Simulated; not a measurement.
# Ca2MgWO6: band edges up the ladder

The task, for Ca2MgWO6: read the levels at named points of the zone under several functionals.

Computed with an electronic-structure code (DFT PBE+U, scalar-relativistic, plane waves, PAW, unless a step's input says otherwise).

That is the level of the relaxation; later steps name their own.

## 1. The system as given

Symmetry: P2_1/c, No. 14, monoclinic system. The conventional cell has a = 5.420 Å, b = 5.548 Å, c = 9.421 Å, α = 90.00°, β = 125.03°, γ = 90.00°. Ca (site symmetry 1) is surrounded by 8 O at 2.35 to 2.72 Å. Mg (site symmetry -1) has 6 O at 2.06 to 2.08 Å as nearest neighbours. Around W (site symmetry -1) lie 6 O at 1.91 to 1.93 Å. O (site symmetry 1) is surrounded by 1 W at 1.92 Å and 1 Mg at 2.07 Å and 3 Ca at 2.36 to 2.68 Å. Around O (site symmetry 1) lie 1 W at 1.93 Å and 1 Mg at 2.08 Å and 2 Ca at 2.37 to 2.59 Å. O (site symmetry 1) is surrounded by 1 W at 1.91 Å and 1 Mg at 2.06 Å and 2 Ca at 2.35 to 2.43 Å.

As a file:

```cif
data_structure
_symmetry_space_group_name_H-M 'P2_1/c'
_symmetry_Int_Tables_number 14
_cell_length_a 5.4199
_cell_length_b 5.5479
_cell_length_c 9.4211
_cell_angle_alpha 90.000
_cell_angle_beta 125.028
_cell_angle_gamma 90.000
_cell_volume 231.97
loop_
_atom_site_label
_atom_site_type_symbol
_atom_site_symmetry_multiplicity
_atom_site_Wyckoff_symbol
_atom_site_fract_x
_atom_site_fract_y
_atom_site_fract_z
_atom_site_occupancy
Ca1 Ca 4 e 0.76280 0.95310 0.75200 1
Mg1 Mg 2 c 0.00000 0.50000 0.00000 1
W1 W 2 b 0.50000 0.00000 0.00000 1
O1 O 4 e 0.17150 0.19630 0.95810 1
O2 O 4 e 0.25950 0.71620 0.95360 1
O3 O 4 e 0.65570 0.97480 0.24020 1
```

Source of the structure: the Crystallography Open Database.

## 2. Quick check of gap, pressure and forces

File input.yaml:

```yaml
crystal:
  lattice:
    - [5.4199, 0.0, 0.0]
    - [0.0, 5.5479, 0.0]
    - [-5.4075124891, 0.0, 7.7146900547]
  atoms:
    - { symbol: Ca, position: [0.7628, 0.9531, 0.752] }
    - { symbol: Ca, position: [0.2372, 0.4531, 0.748] }
    - { symbol: Ca, position: [0.2372, 0.0469, 0.248] }
    - { symbol: Ca, position: [0.7628, 0.5469, 0.252] }
    - { symbol: Mg, position: [0.0, 0.5, 0.0] }
    - { symbol: Mg, position: [0.0, 0.0, 0.5] }
    - { symbol: W, position: [0.5, 0.0, 0.0] }
    - { symbol: W, position: [0.5, 0.5, 0.5] }
    - { symbol: O, position: [0.1715, 0.1963, 0.9581] }
    - { symbol: O, position: [0.8285, 0.6963, 0.5419] }
    - { symbol: O, position: [0.8285, 0.8037, 0.0419] }
    - { symbol: O, position: [0.1715, 0.3037, 0.4581] }
    - { symbol: O, position: [0.2595, 0.7162, 0.9536] }
    - { symbol: O, position: [0.7405, 0.2162, 0.5464] }
    - { symbol: O, position: [0.7405, 0.2838, 0.0464] }
    - { symbol: O, position: [0.2595, 0.7838, 0.4536] }
    - { symbol: O, position: [0.6557, 0.9748, 0.2402] }
    - { symbol: O, position: [0.3443, 0.4748, 0.2598] }
    - { symbol: O, position: [0.3443, 0.0252, 0.7598] }
    - { symbol: O, position: [0.6557, 0.5252, 0.7402] }
basis:
  ecutwfc: 420
kpoints:
  mp_grid: { grid: [4, 4, 4] }
hamiltonian:
  xc: pbe
  hubbard: { sites: [{ species: W, l: d, u_eff: 6.2 }] }
scf:
  occupations: { method: gaussian, width: 0.1 }
output:
  forces: true
  stress: true
  eigenvalues: true
```

On the command line:

```
$ dft run input.yaml --threads 4 --pin off --max-ram 10240MiB --backend cpu --events-out ev --progress --plain --runs-dir out
```

The log of the run, cut to the lines that bear on the results:

```text
Warning: RAYON_NUM_THREADS=4 ignored (pool sized by the plan → 4); use --threads N
Ca: projections on atomic orbitals take those of the free atom [Ne] 3s2 3p6 4s2, of charge +0.00 (hamiltonian.pseudopotentials.projection_atoms); the dataset's partial waves leave at most 2.9e-7 of an orbital's norm unspanned inside its sphere
Mg: projections on atomic orbitals take those of the free atom [He] 2s2 2p6 3s2, of charge +0.00 (hamiltonian.pseudopotentials.projection_atoms); the dataset's partial waves leave at most 2.0e-8 of an orbital's norm unspanned inside its sphere
[...]
Fermi energy:    10.417160 eV
[...]
--- Forces (eV/Å), atoms counted from 1 ---
  atom   1  Ca    -0.02712815    -0.02231943    -0.00324396
  atom   2  Ca     0.02712815    -0.02231943     0.00324396
  atom   3  Ca     0.02712815     0.02231943     0.00324396
  atom   4  Ca    -0.02712815     0.02231943    -0.00324396
  atom   5  Mg     0.00000000     0.00000000    -0.00000000
  atom   6  Mg     0.00000000    -0.00000000    -0.00000000
  atom   7  W      0.00000000    -0.00000000     0.00000000
  atom   8  W      0.00000000     0.00000000     0.00000000
[...]
--- Stress (GPa, compression-positive) ---
        4.100967       0.000000      -0.084197
        0.000000       4.449366      -0.000000
       -0.084197      -0.000000       5.141132
  P = ⅓ Tr σ = 4.5638 GPa (45.638 kbar)
--- Band table (eV; the first three rows and the last of 30) ---
[...]
Occupation matrices written to <dir>
```

Run time: 32 s. Hardware: 4 threads of Intel Xeon at 2.70GHz, shared host; peak memory 1.4 GiB.

From the probe: pressure 4.6 GPa, largest force 0.40 eV/Å, gap on this mesh 3.65 eV. By this gap the next run takes a mesh of 6×4×4 and a smearing of 0.02 eV.

## 3. Relaxing cell and atoms

Changes to input.yaml since step 2:

```diff
@@ -29,3 +29,3 @@
 kpoints:
-  mp_grid: { grid: [4, 4, 4] }
+  mp_grid: { grid: [6, 4, 4] }
 hamiltonian:
@@ -34,3 +34,3 @@
 scf:
-  occupations: { method: gaussian, width: 0.1 }
+  occupations: { method: gaussian, width: 0.02 }
 output:
@@ -39 +39,6 @@
   eigenvalues: true
+relax:
+  adjacent_minimum: "off"
+  f_tol: 0.005
+  max_steps: 80
+  cell: { stress_tol: 0.05 }
```

On the command line:

```
$ dft run input.yaml --threads 4 --pin off --max-ram 10240MiB --backend cpu --events-out ev --progress --plain --runs-dir out
```

The log of the run:

```text
Warning: RAYON_NUM_THREADS=4 ignored (pool sized by the plan → 4); use --threads N
Ca: projections on atomic orbitals take those of the free atom [Ne] 3s2 3p6 4s2, of charge +0.00 (hamiltonian.pseudopotentials.projection_atoms); the dataset's partial waves leave at most 2.9e-7 of an orbital's norm unspanned inside its sphere
Mg: projections on atomic orbitals take those of the free atom [He] 2s2 2p6 3s2, of charge +0.00 (hamiltonian.pseudopotentials.projection_atoms); the dataset's partial waves leave at most 2.0e-8 of an orbital's norm unspanned inside its sphere
W: projections on atomic orbitals take those of the free atom [Kr 4d10 4f14] 5s2 5p6 5d4 6s2, of charge +0.00 (hamiltonian.pseudopotentials.projection_atoms); the dataset's partial waves leave at most 6.5e-5 of an orbital's norm unspanned inside its sphere
O: projections on atomic orbitals take those of the free atom [He] 2s2 2p4, of charge +0.00 (hamiltonian.pseudopotentials.projection_atoms); the dataset's partial waves leave at most 1.9e-8 of an orbital's norm unspanned inside its sphere
Engine: dft, x86_64-unknown-linux-gnu
Pseudopotentials: kind: paw
Pseudopotential: Ca, paw, valence charge 10, recommended cutoff 420 eV (normal), Ca.paw
Pseudopotential: Mg, paw, valence charge 10, recommended cutoff 420 eV (normal), Mg.paw
Pseudopotential: W, paw, valence charge 14, recommended cutoff 420 eV (normal), W.paw
Pseudopotential: O, paw, valence charge 6, recommended cutoff 420 eV (normal), O.paw
Functional definition: PBE
  parameter kappa = 0.804
  parameter beta = 0.06672455060314922
  exchange = pbe_x(kappa = kappa, mu = beta*pi^2/3)
  correlation = pbe_c(beta = beta)
Crystal: 20 atoms, lattice volume = 231.974 Å³
Basis set: ecut = 420 eV, 4517 PW (Γ), exchange–correlation on 80×80×128 points (8 copies of the dense FFT grid, shifted against one another)
Bands: 100, of which v1, the nominal top of the filled ones, is band 80 counted from 1 (79 counted from 0)
Symmetry: 4 space group operations
Space group: P21/c (ITA 14), of the structure as read, at distance tolerance 6.1e-5 Å
k-points: 42 of 96
Non-local potential: Ca, projectors of the file, l = 0: 3, l = 1: 2, l = 2: 2
Non-local potential: Mg, projectors of the file, l = 0: 3, l = 1: 2, l = 2: 1
Non-local potential: W, projectors of the file, l = 0: 3, l = 1: 2, l = 2: 2, l = 3: 1
Non-local potential: O, projectors of the file, l = 0: 2, l = 1: 2, l = 2: 1
PAW form: soft (Blöchl's): semilocal exchange-correlation on the pseudo side does not see the compensation charge
PAW one-centre angular grid: Ca, 110 points (default); XC on 64 Gauss nodes
PAW one-centre angular grid: Mg, 110 points (default); XC on 64 Gauss nodes
PAW one-centre angular grid: W, 590 points (default); XC on 64 Gauss nodes
PAW one-centre angular grid: O, 110 points (default); XC on 64 Gauss nodes
Initial density: superposition of atomic densities (chi_scale 0.1, normalization cell, long waves of neutral atoms under a Hubbard term (reshape's long-wave potential 0.01 eV rms, cloud 2.42 Å wide))
Initial wavefunctions: pseudopotential atomic-orbital guess
Functional: x = pbe(κ = 0.804, μ = 0.2195149727645171), c = pbe(β = 0.06672455060314922)
SCF iter   1: F=—  HF=-38718.286384 eV  |F-HF|=—  |Δ(HF+E_count)|=         —  Δρ=1.01e-1  dr2=4.58e1  ethr=3.10e-3  ⟨swp⟩=8.6  Hψ=21117  notcnv=0  defer=12
preconditioner: auto → Resta (q_TF=auto, 2.565 Å⁻¹)  ε∞=4.5  [insulator: Δε(μ)=4.620 eV  Ē_g=14.339 eV  σ=0.020 eV  W_gap=1.00  n_scr=62 (ndim 8)  ℏωp=26.7 eV  f_vac=0.000  D(μ)=0.00/eV (n_scr^D=0)  ε∞_Penn≈4.5]
SCF iter   2: F=—  HF=-38706.282196 eV  |F-HF|=—  |Δ(HF+E_count)|=    1.20e1  Δρ=4.47e-2  dr2=6.67e0  ethr=3.10e-3  ⟨swp⟩=4.0  Hψ=9662  notcnv=0  defer=588
SCF iter   3: F=—  HF=-38704.795138 eV  |F-HF|=—  |Δ(HF+E_count)|=    1.49e0  Δρ=1.42e-2  dr2=4.60e-1  ethr=3.10e-3  ⟨swp⟩=4.0  Hψ=7261  notcnv=0  defer=588
SCF iter   4: F=—  HF=-38704.859121 eV  |F-HF|=—  |Δ(HF+E_count)|=   6.40e-2  Δρ=7.05e-3  dr2=9.15e-2  ethr=2.88e-4  ⟨swp⟩=2.7  Hψ=8472  notcnv=0  defer=588
SCF iter   5: F=—  HF=-38704.870253 eV  |F-HF|=—  |Δ(HF+E_count)|=   1.11e-2  Δρ=3.40e-3  dr2=3.51e-2  ethr=5.72e-5  ⟨swp⟩=3.0  Hψ=6132  notcnv=0  defer=588
SCF iter   6: F=—  HF=-38704.867672 eV  |F-HF|=—  |Δ(HF+E_count)|=   2.58e-3  Δρ=1.21e-3  dr2=3.11e-3  ethr=2.19e-5  ⟨swp⟩=3.0  Hψ=5832  notcnv=0  defer=588
SCF iter   7: F=—  HF=-38704.868110 eV  |F-HF|=—  |Δ(HF+E_count)|=   4.37e-4  Δρ=6.87e-4  dr2=1.65e-3  ethr=1.94e-6  ⟨swp⟩=2.0  Hψ=5880  notcnv=0  defer=588
SCF iter   8: F=—  HF=-38704.867909 eV  |F-HF|=—  |Δ(HF+E_count)|=   2.01e-4  Δρ=2.46e-4  dr2=2.37e-4  ethr=1.03e-6  ⟨swp⟩=2.2  Hψ=4385  notcnv=0  defer=588
SCF iter   9: F=—  HF=-38704.867913 eV  |F-HF|=—  |Δ(HF+E_count)|=   4.32e-6  Δρ=3.64e-5  dr2=4.77e-6  ethr=1.48e-7  ⟨swp⟩=2.7  Hψ=7043  notcnv=0  defer=588
SCF iter  10: F=—  HF=-38704.867895 eV  |F-HF|=—  |Δ(HF+E_count)|=   1.85e-5  Δρ=2.15e-5  dr2=9.40e-7  ethr=2.98e-9  ⟨swp⟩=2.0  Hψ=7140  notcnv=0  defer=588
SCF iter  11: F=—  HF=-38704.867895 eV  |F-HF|=—  |Δ(HF+E_count)|=   1.43e-8  Δρ=1.13e-5  dr2=2.81e-7  ethr=5.87e-10  ⟨swp⟩=2.0  Hψ=5642  notcnv=0  defer=588
SCF iter  12: F=-38704.867895 eV  HF=-38704.867895 eV  |F-HF|=9.73e-9  |Δ(HF+E_count)|=   2.70e-8  Δρ=2.95e-6  dr2=2.33e-8  ethr=6.25e-11  ⟨swp⟩=14.9  Hψ=23434  notcnv=0
SCF 1 converged in 12 iterations: F = -38704.867895 eV  dr2 = 2.33e-8
relax step   1: F+E_penalty+E_count = -38704.86789461 eV  Δ(F+E_penalty+E_count) = +0.000e0 eV  max|allowed force component| = 3.345e-1 eV/Å  Δτ_max = 0.0000 Å  P = +4.564 GPa  Ω = 231.974 Å³  (12 SCF iters, dr2 threshold 1.00e-7 eV, accepted)
[... from here on, the SCF cycles and remarks between the steps are left out ...]
relax step   2: F+E_penalty+E_count = -38704.94004156 eV  Δ(F+E_penalty+E_count) = -7.215e-2 eV  max|allowed force component| = 1.633e-1 eV/Å  Δτ_max = 0.0135 Å  P = +0.298 GPa  Ω = 236.743 Å³  energy of the carried Pulay correction = -1.775e-2 eV  (7 SCF iters, dr2 threshold 2.00e-6 eV, accepted)
relax step   3: F+E_penalty+E_count = -38704.95224963 eV  Δ(F+E_penalty+E_count) = -1.221e-2 eV  max|allowed force component| = 6.709e-2 eV/Å  Δτ_max = 0.0190 Å  P = -0.298 GPa  Ω = 238.124 Å³  energy of the carried Pulay correction = -2.283e-2 eV  (6 SCF iters, dr2 threshold 1.67e-6 eV, accepted)
relax step   4: F+E_penalty+E_count = -38704.95635961 eV  Δ(F+E_penalty+E_count) = -4.110e-3 eV  max|allowed force component| = 3.730e-2 eV/Å  Δτ_max = 0.0144 Å  P = -0.228 GPa  Ω = 238.387 Å³  energy of the carried Pulay correction = -2.379e-2 eV  (6 SCF iters, dr2 threshold 1.12e-6 eV, accepted)
relax step   5: F+E_penalty+E_count = -38704.95907878 eV  Δ(F+E_penalty+E_count) = -2.719e-3 eV  max|allowed force component| = 1.751e-2 eV/Å  Δτ_max = 0.0192 Å  P = +0.014 GPa  Ω = 237.875 Å³  energy of the carried Pulay correction = -2.191e-2 eV  (7 SCF iters, dr2 threshold 4.42e-7 eV, accepted)
relax step   6: F+E_penalty+E_count = -38704.96003634 eV  Δ(F+E_penalty+E_count) = -9.576e-4 eV  max|allowed force component| = 4.133e-3 eV/Å  Δτ_max = 0.0104 Å  P = +0.021 GPa  Ω = 237.838 Å³  energy of the carried Pulay correction = -2.178e-2 eV  (7 SCF iters, dr2 threshold 4.17e-8 eV, accepted)
relax step   7: F+E_penalty+E_count = -38704.98594088 eV  Δ(F+E_penalty+E_count) = -2.590e-2 eV  max|allowed force component| = 4.031e-3 eV/Å  Δτ_max = 0.0000 Å  P = +0.210 GPa  Ω = 237.838 Å³  stress off target by 2.38e-1 GPa  SCF on the basis re-selected at this cell (its energy is not comparable with the rows above)  (7 SCF iters)
relax step   8: F+E_penalty+E_count = -38704.98488946 eV  Δ(F+E_penalty+E_count) = +1.051e-3 eV  max|allowed force component| = 1.239e-3 eV/Å  Δτ_max = 0.0011 Å  P = +0.010 GPa  Ω = 238.198 Å³  energy of the carried Pulay correction = -1.324e-3 eV  (6 SCF iters, dr2 threshold 1.41e-7 eV, accepted)
relax step   9: F+E_penalty+E_count = -38704.98621128 eV  Δ(F+E_penalty+E_count) = -1.322e-3 eV  max|allowed force component| = 1.246e-3 eV/Å  Δτ_max = 0.0000 Å  P = +0.014 GPa  Ω = 238.198 Å³  stress off target by 1.85e-2 GPa  SCF on the basis re-selected at this cell (its energy is not comparable with the rows above)  (5 SCF iters)
basis re-selected at this cell: Δ(F+E_penalty+E_count) = -1.322e-3 eV, ΔP = +0.005 GPa vs the last step (what re-selecting the basis moved, of the pressure what is left beyond the Pulay correction that the steps carried, after the strain that the cell walked since its last selection, with what the two solves' SCF thresholds leave and, on support functions, any second-order correction that the steps lacked; it is no measure of the basis error at this ecutwfc). This SCF's stress stands 1.85e-2 GPa from its target on what of the cell is left free (relax.cell.stress_tol is 5.00e-2 GPa) and its largest allowed force component is 1.25e-3 eV/Å (relax.f_tol is 5.00e-3 eV/Å): within both
SCF converged after 5 iterations
Free energy (F): -38704.986211 eV
Harris-Foulkes:  -38704.986211 eV  (|F-HF|=3.93e-10)
Internal energy: -38704.986211 eV  (E = F + TS)
E sigma→0 (E₀):  -38704.986211 eV
Fermi energy:    10.015345 eV
--- Per-component energies (eV) ---
  E_band       = -1489.017242
  E_kinetic    = 4274.360919
  E_local      = -11154.896279  (includes V_loc(G=0)·N_el)
  E_nonlocal   = 1010.047227
  E_hartree    = 3870.614492
  E_xc         = -2035.756187
  E_vxc        = -2379.172986  (∫ρ·V_xc dr)
  E_hubbard    = 14.274523  (on-site DFT+U / exact-exchange correction)
  E_vhub       = 6.066312  (the Hubbard potential's part of the band-sum identity)
  E_paw        = -23036.091381  (= ΣΔE_a)
  E_vpaw       = -986.681257  (= ΣTr[D̂ρ^β])
  E_aug_tail   = 0.029336  (compensation charges beyond the density's cutoff)
  E_ewald      = -11647.568862
  E_smearing   = -0.000000  (= −TS)
  E_closure    = -0.000000  (closes the sum)
  Σ components = -38704.986211   (vs F -38704.986211, Δ=0.00e0)
--- Forces (eV/Å), atoms counted from 1 ---
  atom   1  Ca    -0.00036524    -0.00032766     0.00055849
  atom   2  Ca     0.00036524    -0.00032766    -0.00055849
  atom   3  Ca     0.00036524     0.00032766    -0.00055849
  atom   4  Ca    -0.00036524     0.00032766     0.00055849
  atom   5  Mg     0.00000000     0.00000000    -0.00000000
  atom   6  Mg     0.00000000     0.00000000    -0.00000000
  atom   7  W     -0.00000000     0.00000000    -0.00000000
  atom   8  W      0.00000000     0.00000000     0.00000000
  atom   9  O      0.00016312     0.00086507    -0.00124620
  atom  10  O     -0.00016312     0.00086507     0.00124620
  atom  11  O     -0.00016312    -0.00086507     0.00124620
  atom  12  O      0.00016312    -0.00086507    -0.00124620
  atom  13  O      0.00027431    -0.00049065     0.00057356
  atom  14  O     -0.00027431    -0.00049065    -0.00057356
  atom  15  O     -0.00027431     0.00049065    -0.00057356
  atom  16  O      0.00027431     0.00049065     0.00057356
  atom  17  O     -0.00043689     0.00033927     0.00028085
  atom  18  O      0.00043689     0.00033927    -0.00028085
  atom  19  O      0.00043689    -0.00033927    -0.00028085
  atom  20  O     -0.00043689    -0.00033927     0.00028085
  max |Σ_I F_I| component: 3.79e-19 eV/Å
--- Stress (GPa, compression-positive) ---
        0.018118       0.000000      -0.001545
        0.000000       0.012651       0.000000
       -0.001545       0.000000       0.012024
  P = ⅓ Tr σ = 0.0143 GPa (0.143 kbar)
--- Band table (eV; the first three rows and the last of 42) ---
  k-point 0: bands = ["-66.6294", "-66.6294", "-64.0387", "-64.0384", "-30.8128", "-30.8105", "-30.8086", "-30.8074", "-30.8034", "-30.7987", "-30.7956", "-30.7951", "-30.7920", "-30.7895", "-30.7748", "-30.7746", "-29.4699", "-29.4595", "-29.4501", "-29.4488", "-10.9511", "-10.8122", "-10.7988", "-10.7704", "-10.7435", "-10.6402", "-10.5684", "-10.5433", "-10.5191", "-10.5096", "-10.5040", "-10.4840", "-8.9574", "-8.1384", "-8.0170", "-7.7745", "-7.7370", "-7.6700", "-7.5567", "-7.4056", "-7.3618", "-7.3288", "-7.1597", "-7.0979", "3.2409", "3.5958", "3.9958", "4.3700", "4.4249", "4.4715", "4.6786", "4.6800", "4.7888", "4.8484", "5.1764", "5.2730", "5.4377", "5.7439", "5.7832", "5.8685", "5.9973", "6.1445", "6.4534", "6.7280", "7.0040", "7.0250", "7.3765", "7.5071", "7.5356", "7.6358", "7.6476", "7.8297", "7.8862", "7.9758", "7.9787", "8.0099", "8.0510", "8.0657", "8.1018", "8.1295", "11.7972", "11.9714", "12.1179", "12.1622", "12.3380", "12.7203", "14.3466", "15.1819", "15.2048", "15.2556", "15.4064", "15.4426", "15.5735", "15.6724", "15.7989", "16.1481", "16.1945", "16.3388", "16.4199", "16.4378"]
[... 3 lines left out ...]
Occupation matrices written to <dir>
--- Relaxed structure (7 steps of the walk, 7 accepted, 2 SCFs on fresh bases) ---
  F+E_penalty+E_count = -38704.98621128 eV   max|allowed force component| = 1.246e-3 eV/Å   (the final SCF, on the basis selected at the relaxed cell)
  cell:  # Å, volume = 238.1979 Å³
    - [5.450652681984966, -7.215431248920778e-19, 0.0032495413483957128]
    - [-7.385835721302528e-19, 5.613913143967763, -1.1127580102010226e-17]
    - [-5.433569484170798, -1.475367826660853e-17, 7.7811347146438425]
  atoms:
    - { symbol: Ca, position: [0.7646240962178813, 0.9489100544912731, 0.7524213481710483] }
    - { symbol: Ca, position: [0.2353759037821188, 0.44891005449127286, 0.747578651828952] }
    - { symbol: Ca, position: [0.2353759037821189, 0.05108994550872725, 0.24757865182895192] }
    - { symbol: Ca, position: [0.7646240962178812, 0.5510899455087274, 0.2524213481710482] }
    - { symbol: Mg, position: [-1.9816640402666575e-21, 0.5, 1.4053735986774675e-20] }
    - { symbol: Mg, position: [0.0, 1.9542568764497266e-21, 0.5000000000000001] }
    - { symbol: W, position: [0.5, 1.954256876449656e-21, 5.421010862427522e-20] }
    - { symbol: W, position: [0.49999999999999994, 0.5, 0.5000000000000001] }
    - { symbol: O, position: [0.16908740417347323, 0.19440335065270203, 0.9551812999318964] }
    - { symbol: O, position: [0.8309125958265267, 0.6944033506527021, 0.544818700068104] }
    - { symbol: O, position: [0.8309125958265264, 0.8055966493472982, 0.04481870006810372] }
    - { symbol: O, position: [0.1690874041734735, 0.30559664934729813, 0.45518129993189643] }
    - { symbol: O, position: [0.2578089313204247, 0.7168551924998182, 0.9485822343462148] }
    - { symbol: O, position: [0.7421910686795756, 0.21685519249981822, 0.5514177656537856] }
    - { symbol: O, position: [0.7421910686795756, 0.2831448075001819, 0.051417765653785634] }
    - { symbol: O, position: [0.2578089313204246, 0.7831448075001819, 0.4485822343462146] }
    - { symbol: O, position: [0.6475542846671576, 0.9695240926294096, 0.23943034631917273] }
    - { symbol: O, position: [0.35244571533284225, 0.4695240926294095, 0.2605696536808273] }
    - { symbol: O, position: [0.35244571533284236, 0.030475907370590576, 0.7605696536808276] }
    - { symbol: O, position: [0.6475542846671576, 0.5304759073705907, 0.7394303463191727] }
```

It took 5.3 min on 4 threads of Intel Xeon at 2.70GHz, shared host; peak memory 1.7 GiB.

Relaxation path:

| step | E - E(step 1) (eV/cell) | largest force component (eV/Å) | pressure (GPa) | volume (Å³) |
| --- | --- | --- | --- | --- |
| 1 | 0.0000 | 0.3345 | 4.56 | 231.97 |
| 2 | -0.0721 | 0.1633 | 0.30 | 236.74 |
| 3 | -0.0844 | 0.0671 | -0.30 | 238.12 |
| 4 | -0.0885 | 0.0373 | -0.23 | 238.39 |
| 5 | -0.0912 | 0.0175 | 0.01 | 237.87 |
| 6 | -0.0921 | 0.0041 | 0.02 | 237.84 |
| 7 | -0.1180 | 0.0040 | 0.21 | 237.84 |
| 8 | -0.1170 | 0.0012 | 0.01 | 238.20 |
| 9 | -0.1183 | 0.0012 | 0.01 | 238.20 |

Step 1 is the start. Steps 7, 9 each repeat the geometry before them on a plane-wave basis chosen anew, so the energy can jump there without any move.

|  | before | after | change |
| --- | --- | --- | --- |
| a (Å) | 5.420 | 5.451 | +0.6 % |
| b (Å) | 5.548 | 5.614 | +1.2 % |
| c (Å) | 9.421 | 9.491 | +0.7 % |
| β (°) | 125.03 | 124.89 | -0.1 % |
| volume (Å³/atom) | 11.60 | 11.91 | +2.7 % |
| shortest distance (Å) | 1.913 | 1.936 | +1.2 % |
| space group (0.01 Å) | P2_1/c | P2_1/c | same |

Forces and stress were held to the start's 4 operations: a distortion of lower symmetry was not tested.

(Continued in part 2 of 4.)
